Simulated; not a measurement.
# Se (Selenium): phonon spectrum

This session takes Se (Selenium) and sets out to relax to small forces and stress and compute the phonon dispersion and the harmonic thermodynamics.

Method: DFT PBE+D3(BJ), scalar-relativistic, plane waves, PAW.

2 further runs of the same task are left out: 2 set aside as unsound or not needed.

## 1. The system as given

It takes space group R-3 (No. 148, trigonal). The conventional cell has a = 10.869 Å, b = 10.869 Å, c = 4.429 Å, α = 90.00°, β = 90.00°, γ = 120.00°. Se (site symmetry 1) is surrounded by 2 Se at 2.43 Å.

As a file:

```cif
data_structure
_symmetry_space_group_name_H-M 'P 1'
_symmetry_Int_Tables_number 1
_cell_length_a 6.4467
_cell_length_b 6.4467
_cell_length_c 6.4467
_cell_angle_alpha 114.918
_cell_angle_beta 114.918
_cell_angle_gamma 114.918
_cell_volume 151.06
loop_
_atom_site_label
_atom_site_type_symbol
_atom_site_fract_x
_atom_site_fract_y
_atom_site_fract_z
_atom_site_occupancy
Se1 Se 0.30369 0.16900 0.91591 1
Se2 Se 0.91591 0.30369 0.16900 1
Se3 Se 0.16900 0.91591 0.30369 1
Se4 Se 0.69631 0.83100 0.08409 1
Se5 Se 0.08409 0.69631 0.83100 1
Se6 Se 0.83100 0.08409 0.69631 1
```

This cell was relaxed beforehand with the same method: volume 25.18 Å³/atom, gap on the mesh 0.99 eV.

## 2. Relaxing to 0.001 eV/Å

The response runs start from a cell at rest, found with their own mesh and filling of the bands.

The input, input.yaml:

```yaml
crystal:
  lattice:
    - [5.4346133951, 3.1376755066, 1.4764701408]
    - [-5.4346133951, 3.1376755066, 1.4764701408]
    - [0.0, -6.2753510132, 1.4764701409]
  atoms:
    - { symbol: Se, position: [0.3036874235, 0.1690002661, 0.9159102089] }
    - { symbol: Se, position: [0.9159102089, 0.3036874235, 0.1690002661] }
    - { symbol: Se, position: [0.1690002661, 0.9159102089, 0.3036874235] }
    - { symbol: Se, position: [0.6963125765, 0.8309997339, 0.0840897911] }
    - { symbol: Se, position: [0.0840897911, 0.6963125765, 0.8309997339] }
    - { symbol: Se, position: [0.8309997339, 0.0840897911, 0.6963125765] }
basis:
  ecutwfc: 420
kpoints:
  mp_grid: { grid: [9, 9, 9] }
hamiltonian:
  xc: pbe
  dispersion: d3bj
scf:
  occupations: { method: fixed }
output:
  forces: true
  stress: true
  eigenvalues: true
relax:
  adjacent_minimum: "off"
  f_tol: 0.001
  max_steps: 60
  cell: { stress_tol: 0.01 }
```

Started as:

```bash
> dft run input.yaml --threads 8 --pin off --max-ram 22528MiB --backend cpu --events-out ev --progress --plain --runs-dir out
```

Output, cut to the lines that bear on the results:

```text
Warning: RAYON_NUM_THREADS=8 ignored (pool sized by the plan → 8); use --threads N
[...]
Pseudopotentials: kind: paw
Pseudopotential: Se, paw, valence charge 16, recommended cutoff 420 eV (normal), Se.paw
Functional definition: PBE
[...]
Crystal: 6 atoms, lattice volume = 151.061 Å³
Basis set: ecut = 420 eV, 2999 PW (Γ), exchange–correlation on 90×90×90 points (8 copies of the dense FFT grid, shifted against one another)
Bands: 58, of which v1, the nominal top of the filled ones, is band 48 counted from 1 (47 counted from 0)
Symmetry: 6 space group operations
Space group: R-3 (ITA 148), of the structure as read, at distance tolerance 5.3e-5 Å
k-points: 125 of 729
[...]
SCF iter   1: F=—  HF=-32816.178764 eV  |F-HF|=—  |Δ(HF+E_count)|=         —  Δρ=2.06e-3  dr2=3.97e-3  ethr=1.77e-3  ⟨swp⟩=5.0  Hψ=22859  notcnv=0  defer=959
[...]
relax step   1: F+E_penalty+E_count = -32816.17963099 eV  Δ(F+E_penalty+E_count) = +0.000e0 eV  max|allowed force component| = 1.372e-3 eV/Å  Δτ_max = 0.0000 Å  P = -0.004 GPa  Ω = 151.061 Å³  (6 SCF iters, dr2 threshold 1.00e-7 eV, accepted)
[...]
relax step   4: F+E_penalty+E_count = -32816.17963729 eV  Δ(F+E_penalty+E_count) = -4.287e-7 eV  max|allowed force component| = 4.477e-4 eV/Å  Δτ_max = 0.0001 Å  P = +0.001 GPa  Ω = 151.031 Å³  energy of the carried Pulay correction = +1.752e-6 eV  (6 SCF iters, accepted)
[...]
Fermi energy:    7.680131 eV
[...]
--- Forces (eV/Å), atoms counted from 1 ---
  atom   1  Se    -0.00003929     0.00044788     0.00025923
  atom   2  Se    -0.00036823    -0.00025797     0.00025923
  atom   3  Se     0.00040752    -0.00018991     0.00025923
  atom   4  Se     0.00003929    -0.00044788    -0.00025923
  atom   5  Se     0.00036823     0.00025797    -0.00025923
  atom   6  Se    -0.00040752     0.00018991    -0.00025923
[...]
--- Stress (GPa, compression-positive) ---
        0.000642      -0.000000      -0.000000
        0.000000       0.000642       0.000000
       -0.000000       0.000000       0.001642
  P = ⅓ Tr σ = 0.0010 GPa (0.010 kbar)
--- Band table (eV; the first three rows and the last of 125) ---
[...]
--- Relaxed structure (4 steps of the walk, 3 accepted, 1 SCFs on fresh bases) ---
  F+E_penalty+E_count = -32816.17963629 eV   max|allowed force component| = 4.479e-4 eV/Å   (the final SCF, on the basis selected at the relaxed cell)
  cell:  # Å, volume = 151.0313 Å³
    - [5.433693230428803, 3.13714424928976, 1.4766794243083916]
    - [-5.433693230428803, 3.13714424928976, 1.4766794243083916]
    - [1.961158297840352e-21, -6.274288498555989, 1.4766794243583832]
  atoms:
    - { symbol: Se, position: [0.30379469711486107, 0.1690277612713461, 0.9159863737309255] }
    - { symbol: Se, position: [0.9159863737309254, 0.30379469711486096, 0.169027761271346] }
    - { symbol: Se, position: [0.1690277612713461, 0.9159863737309255, 0.30379469711486107] }
    - { symbol: Se, position: [0.6962053028851389, 0.8309722387286538, 0.08401362626907438] }
    - { symbol: Se, position: [0.08401362626907449, 0.696205302885139, 0.8309722387286542] }
    - { symbol: Se, position: [0.8309722387286538, 0.08401362626907438, 0.6962053028851389] }
```

Run time: 24 s. Hardware: 8 threads of an x86-64 CPU, shared host; peak memory 1.2 GiB.

The steps of the relaxation:

| step | energy from step 1 (eV/cell) | largest force component (eV/Å) | pressure (GPa) | volume (Å³) |
| --- | --- | --- | --- | --- |
| 1 | 0.0000 | 0.0014 | 0.00 | 151.06 |
| 2 | 0.0000 | 0.0028 | 0.01 | 151.03 |
| 3 | 0.0000 | 0.0010 | 0.00 | 151.03 |
| 4 | 0.0000 | 0.0004 | 0.00 | 151.03 |
| 5 | 0.0000 | 0.0004 | 0.00 | 151.03 |

Step 1 is the start. Step 5 repeats the geometry before it on a plane-wave basis chosen anew for that cell, so its energy need not be comparable with the rows above. Step 2 was tried and not accepted.

Lengths and angles in the start's conventional setting:

|  | before | after | change |
| --- | --- | --- | --- |
| a (Å) | 10.869 | 10.867 | 0.0 % |
| b (Å) | 10.869 | 10.867 | 0.0 % |
| c (Å) | 4.429 | 4.430 | 0.0 % |
| volume (Å³/atom) | 25.18 | 25.17 | 0.0 % |
| shortest distance (Å) | 2.428 | 2.428 | 0.0 % |
| space group (0.01 Å) | R-3 | R-3 | same |

Forces and stress were held to the start's 6 operations: a distortion of lower symmetry was not tested.

(Continued in part 2 of 2.)
